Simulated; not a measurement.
# MgO: a line through an energy map, part 2 of 2

How does the energy of MgO (P6_3mc, No. 186; 8 atoms in the cell) vary with amplitude of mode 5 (111 cm⁻¹), at amplitude of mode 4 (111 cm⁻¹) = −0.334 Å?

DFT PBEsol, scalar-relativistic, plane waves, PAW.

**7. Point (−0.334 Å, 0.000 Å)**

input.yaml

```yaml
crystal:
  lattice:
    - [3.255403447, 0.0, 0.0]
    - [-1.6277017235, 2.8192620847, 0.0]
    - [0.0, 0.0, 10.4160299547]
  atoms:
    - { symbol: Mg, position: [0.230734683, 0.6666666667, 0.9695925587] }
    - { symbol: Mg, position: [0.071912174, 0.0, 0.2209429155] }
    - { symbol: Mg, position: [-0.071912174, 0.0, 0.7209429155] }
    - { symbol: Mg, position: [0.769265317, 0.3333333333, 0.4695925587] }
    - { symbol: O, position: [0.2561512683, 0.6666666667, 0.7799203897] }
    - { symbol: O, position: [0.0949889641, 0.0, 0.5295423161] }
    - { symbol: O, position: [-0.0949889641, 0.0, 0.0295423161] }
    - { symbol: O, position: [0.7438487317, 0.3333333333, 0.2799203897] }
basis:
  ecutwfc: 520.0
kpoints:
  mp_grid: { grid: [9, 9, 4] }
hamiltonian:
  xc: pbesol
  pseudopotentials: { kind: paw, paw: { folder: soft_1 } }
scf:
  occupations: { method: gaussian, width: 0.05 }
output:
  forces: true
  stress: true
  eigenvalues: true
```

Launch:

```bash
dft run input.yaml --threads 2 --pin off --max-ram 4096MiB --backend cpu --events-out ev --progress --plain --runs-dir out
```

Log, cut to the lines that bear on the results:

```text
[...]
SCF converged after 7 iterations
Free energy (F): -9902.117997 eV
[...]
E sigma→0 (E₀):  -9902.117997 eV
Fermi energy:    6.349676 eV
[...]
--- Forces (eV/Å), atoms counted from 1 ---
  atom   1  Mg     0.35588003    -0.10857725    -0.15491726
  atom   2  Mg    -0.25307427     0.07551137    -0.16434007
  atom   3  Mg     0.25307427    -0.07551137    -0.16434007
  atom   4  Mg    -0.35588003     0.10857725    -0.15491726
  atom   5  O      0.17195685    -0.10315801     0.06385019
  atom   6  O     -0.22631265     0.08508265     0.25550827
  atom   7  O      0.22631265    -0.08508265     0.25550827
  atom   8  O     -0.17195685     0.10315801     0.06385019
[...]
--- Stress (GPa, compression-positive) ---
       -2.118550      -2.935511       0.000000
       -2.935511      -0.047612       0.000000
        0.000000       0.000000      -0.138426
  P = ⅓ Tr σ = -0.7682 GPa (-7.682 kbar)
--- Band table (eV; the first three rows and the last of 123) ---
[...]
```

It took 45 s on 2 threads of Arm Neoverse N1, shared host; peak memory 0.65 GiB.

That is 0.298 eV from the zero.

**8. Point (−0.334 Å, 0.111 Å)**

input.yaml

```yaml
crystal:
  lattice:
    - [3.255403447, 0.0, 0.0]
    - [-1.6277017235, 2.8192620847, 0.0]
    - [0.0, 0.0, 10.4160299547]
  atoms:
    - { symbol: Mg, position: [0.2504738907, 0.7061450822, 0.9695925587] }
    - { symbol: Mg, position: [0.0580768132, -0.0276707215, 0.2209429155] }
    - { symbol: Mg, position: [-0.0580768132, 0.0276707215, 0.7209429155] }
    - { symbol: Mg, position: [0.7495261093, 0.2938549178, 0.4695925587] }
    - { symbol: O, position: [0.2710005165, 0.6963651629, 0.7799203897] }
    - { symbol: O, position: [0.0767138027, -0.0365503228, 0.5295423161] }
    - { symbol: O, position: [-0.0767138027, 0.0365503228, 0.0295423161] }
    - { symbol: O, position: [0.7289994835, 0.3036348371, 0.2799203897] }
basis:
  ecutwfc: 520.0
kpoints:
  mp_grid: { grid: [9, 9, 4] }
hamiltonian:
  xc: pbesol
  pseudopotentials: { kind: paw, paw: { folder: soft_1 } }
scf:
  occupations: { method: gaussian, width: 0.05 }
output:
  forces: true
  stress: true
  eigenvalues: true
```

Launch:

```bash
dft run input.yaml --threads 2 --pin off --max-ram 4096MiB --backend cpu --events-out ev --progress --plain --runs-dir out
```

Log, cut to the lines that bear on the results:

```text
Warning: <dir> the record states the generating functional pbe (its physics header spells it `PBE`), which answers neither for hamiltonian.xc's functional nor for the pbesol family's — results may be inconsistent (PPs are generated against a specific XC)
[...]
Warning: RAYON_NUM_THREADS=2 ignored (pool sized by the plan → 2); use --threads N
[...]
[... 4 set-up lines as earlier in the session ...]
[...]
Crystal: 8 atoms, lattice volume = 95.597 Å³
Basis set: ecut = 520 eV, 2535 PW (Γ), exchange–correlation on 50×50×160 points (8 copies of the dense FFT grid, shifted against one another)
Bands: 40, of which v1, the nominal top of the filled ones, is band 32 counted from 1 (31 counted from 0)
[... 2 set-up lines as earlier in the session ...]
k-points: 123 of 324 (time reversal used)
[...]
SCF iter   8: F=-9902.017806 eV  HF=-9902.017806 eV  |F-HF|=4.82e-10  |Δ(HF+E_count)|=   8.36e-8  Δρ=2.58e-6  dr2=5.41e-9  ethr=1.56e-10  ⟨swp⟩=9.9  Hψ=20470  notcnv=0
[...]
SCF converged after 8 iterations
Free energy (F): -9902.017806 eV
[...]
E sigma→0 (E₀):  -9902.017806 eV
Fermi energy:    6.372581 eV
[...]
--- Forces (eV/Å), atoms counted from 1 ---
  atom   1  Mg     0.41993592    -0.21208817    -0.22560455
  atom   2  Mg    -0.29559347     0.14965713    -0.12568312
  atom   3  Mg     0.29559347    -0.14965713    -0.12568312
  atom   4  Mg    -0.41993592     0.21208817    -0.22560455
  atom   5  O      0.23355132    -0.14662458     0.09945998
  atom   6  O     -0.27627761     0.14976942     0.25184973
  atom   7  O      0.27627761    -0.14976942     0.25184973
  atom   8  O     -0.23355132     0.14662458     0.09945998
[...]
--- Stress (GPa, compression-positive) ---
       -1.291301      -2.293002       0.000000
       -2.292999      -1.444332       0.000000
        0.000000       0.000000       0.622308
  P = ⅓ Tr σ = -0.7044 GPa (-7.044 kbar)
--- Band table (eV; the first three rows and the last of 123) ---
[...]
```

It took 46 s on 2 threads of Arm Neoverse N1, shared host; peak memory 0.65 GiB.

That is 0.399 eV from the zero.

**9. Point (−0.334 Å, 0.223 Å)**

input.yaml

```yaml
crystal:
  lattice:
    - [3.255403447, 0.0, 0.0]
    - [-1.6277017235, 2.8192620847, 0.0]
    - [0.0, 0.0, 10.4160299547]
  atoms:
    - { symbol: Mg, position: [0.2702308336, 0.745658968, 0.9695925587] }
    - { symbol: Mg, position: [0.0442290217, -0.0553663045, 0.2209429155] }
    - { symbol: Mg, position: [-0.0442290217, 0.0553663045, 0.7209429155] }
    - { symbol: Mg, position: [0.7297691664, 0.254341032, 0.4695925587] }
    - { symbol: O, position: [0.2858631062, 0.7260903424, 0.7799203897] }
    - { symbol: O, position: [0.0584222215, -0.0731334851, 0.5295423161] }
    - { symbol: O, position: [-0.0584222215, 0.0731334851, 0.0295423161] }
    - { symbol: O, position: [0.7141368938, 0.2739096576, 0.2799203897] }
basis:
  ecutwfc: 520.0
kpoints:
  mp_grid: { grid: [9, 9, 4] }
hamiltonian:
  xc: pbesol
  pseudopotentials: { kind: paw, paw: { folder: soft_1 } }
scf:
  occupations: { method: gaussian, width: 0.05 }
output:
  forces: true
  stress: true
  eigenvalues: true
```

Launch:

```bash
dft run input.yaml --threads 2 --pin off --max-ram 4096MiB --backend cpu --events-out ev --progress --plain --runs-dir out
```

Log, cut to the lines that bear on the results:

```text
[...]
SCF converged after 8 iterations
Free energy (F): -9901.873548 eV
[...]
E sigma→0 (E₀):  -9901.873548 eV
Fermi energy:    6.397514 eV
[...]
--- Forces (eV/Å), atoms counted from 1 ---
  atom   1  Mg     0.47888469    -0.28410454    -0.30965087
  atom   2  Mg    -0.32910267     0.19426148    -0.11370992
  atom   3  Mg     0.32910267    -0.19426148    -0.11370992
  atom   4  Mg    -0.47888469     0.28410454    -0.30965087
  atom   5  O      0.29100445    -0.16031514     0.14025691
  atom   6  O     -0.31879261     0.18401375     0.28312381
  atom   7  O      0.31879261    -0.18401375     0.28312381
  atom   8  O     -0.29100445     0.16031514     0.14025691
[...]
--- Stress (GPa, compression-positive) ---
       -0.469960      -1.544165       0.000000
       -1.544161      -3.212148       0.000000
        0.000000       0.000000       1.280168
  P = ⅓ Tr σ = -0.8006 GPa (-8.006 kbar)
--- Band table (eV; the first three rows and the last of 123) ---
[...]
```

It took 46 s on 2 threads of Arm Neoverse N1, shared host; peak memory 0.65 GiB.

That is 0.543 eV from the zero.

**10. The run at (−0.334 Å, 0.334 Å)**

input.yaml

```yaml
crystal:
  lattice:
    - [3.255403447, 0.0, 0.0]
    - [-1.6277017235, 2.8192620847, 0.0]
    - [0.0, 0.0, 10.4160299547]
  atoms:
    - { symbol: Mg, position: [0.2899700414, 0.7851373835, 0.9695925587] }
    - { symbol: Mg, position: [0.030393661, -0.083037026, 0.2209429155] }
    - { symbol: Mg, position: [-0.030393661, 0.083037026, 0.7209429155] }
    - { symbol: Mg, position: [0.7100299586, 0.2148626165, 0.4695925587] }
    - { symbol: O, position: [0.3007123543, 0.7557888387, 0.7799203897] }
    - { symbol: O, position: [0.0401470601, -0.109683808, 0.5295423161] }
    - { symbol: O, position: [-0.0401470601, 0.109683808, 0.0295423161] }
    - { symbol: O, position: [0.6992876457, 0.2442111613, 0.2799203897] }
basis:
  ecutwfc: 520.0
kpoints:
  mp_grid: { grid: [9, 9, 4] }
hamiltonian:
  xc: pbesol
  pseudopotentials: { kind: paw, paw: { folder: soft_1 } }
scf:
  occupations: { method: gaussian, width: 0.05 }
output:
  forces: true
  stress: true
  eigenvalues: true
```

Launch:

```bash
dft run input.yaml --threads 2 --pin off --max-ram 4096MiB --backend cpu --events-out ev --progress --plain --runs-dir out
```

Log, cut to the lines that bear on the results:

```text
Warning: <dir> the record states the generating functional pbe (its physics header spells it `PBE`), which answers neither for hamiltonian.xc's functional nor for the pbesol family's — results may be inconsistent (PPs are generated against a specific XC)
[...]
Warning: RAYON_NUM_THREADS=2 ignored (pool sized by the plan → 2); use --threads N
[...]
[... 4 set-up lines as earlier in the session ...]
[...]
Crystal: 8 atoms, lattice volume = 95.597 Å³
Basis set: ecut = 520 eV, 2535 PW (Γ), exchange–correlation on 50×50×160 points (8 copies of the dense FFT grid, shifted against one another)
Bands: 40, of which v1, the nominal top of the filled ones, is band 32 counted from 1 (31 counted from 0)
[... 2 set-up lines as earlier in the session ...]
k-points: 123 of 324 (time reversal used)
[...]
SCF iter   8: F=-9901.709059 eV  HF=-9901.709059 eV  |F-HF|=1.50e-9  |Δ(HF+E_count)|=   8.08e-8  Δρ=2.76e-6  dr2=6.02e-9  ethr=1.56e-10  ⟨swp⟩=9.8  Hψ=21288  notcnv=0
[...]
SCF converged after 8 iterations
Free energy (F): -9901.709059 eV
[...]
E sigma→0 (E₀):  -9901.709059 eV
Fermi energy:    6.420066 eV
[...]
--- Forces (eV/Å), atoms counted from 1 ---
  atom   1  Mg     0.52970440    -0.32886729    -0.38741526
  atom   2  Mg    -0.34428014     0.20158300    -0.12404710
  atom   3  Mg     0.34428014    -0.20158300    -0.12404710
  atom   4  Mg    -0.52970440     0.32886729    -0.38741526
  atom   5  O      0.34091508    -0.14776910     0.17706491
  atom   6  O     -0.34392752     0.18074158     0.33441642
  atom   7  O      0.34392752    -0.18074158     0.33441642
  atom   8  O     -0.34091508     0.14776910     0.17706491
[...]
--- Stress (GPa, compression-positive) ---
        0.272100      -0.695462       0.000000
       -0.695457      -5.143335       0.000000
        0.000000       0.000000       1.729811
  P = ⅓ Tr σ = -1.0471 GPa (-10.471 kbar)
--- Band table (eV; the first three rows and the last of 123) ---
[...]
```

Wall time 46 s (2 threads of Arm Neoverse N1, shared host); peak memory 0.65 GiB.

On the map this point reads 0.707 eV.

**11. Results**

This closing draws on all 2 parts.

```
amplitude of mode 5 (111 cm⁻¹), largest displacement (Å)  step  energy (eV)  slope (eV per Å)  pressure (GPa)  band gap on the k-mesh (eV)  largest force on an atom (eV/Å)
                                                  −0.334     3        0.450             −1.65           −1.55                         3.08                             0.47
                                                  −0.223     5        0.312             −0.83           −1.25                         3.18                             0.39
                                                  −0.111     6        0.264             −0.04           −0.97                         3.21                             0.34
                                                   0.000     7        0.298              0.64           −0.77                         3.18                             0.40
                                                   0.111     8        0.399              1.13           −0.70                         3.10                             0.52
                                                   0.223     9        0.543              1.42           −0.80                         3.01                             0.64
                                                   0.334    10        0.707              1.50           −1.05                         2.92                             0.73
```

Energies count from the relaxed high-symmetry cell. Slopes come from the forces (and the stress, where the cell changes), not from differences of energies.

| run | outcome |
| --- | --- |
| step 4, run with mp_grid.shift [0.5, 0.5, 0.5], ecutwfc left out (against step 3) | +1.7 meV/atom; the gap on the mesh goes from 3.09 to 3.36 eV |

What this shows: Of the points computed the energy is lowest at −0.111 Å, 0.264 eV from the zero. A fit to energies and slopes at the lowest point and its two neighbours puts the minimum at −0.1058 Å, with a curvature of about 6.7 eV per Å². The well is lopsided: two grid steps out, the energy rises by 0.186 eV towards smaller values and 0.135 eV towards larger ones. The highest point computed, at 0.334 Å, lies 0.444 eV above the lowest. This is one cut through a surface in two coordinates; the map's lowest point lies off it.

The gaps are Kohn-Sham values of a semilocal functional, not quasiparticle or optical gaps. Such gaps usually fall short of the measured ones.
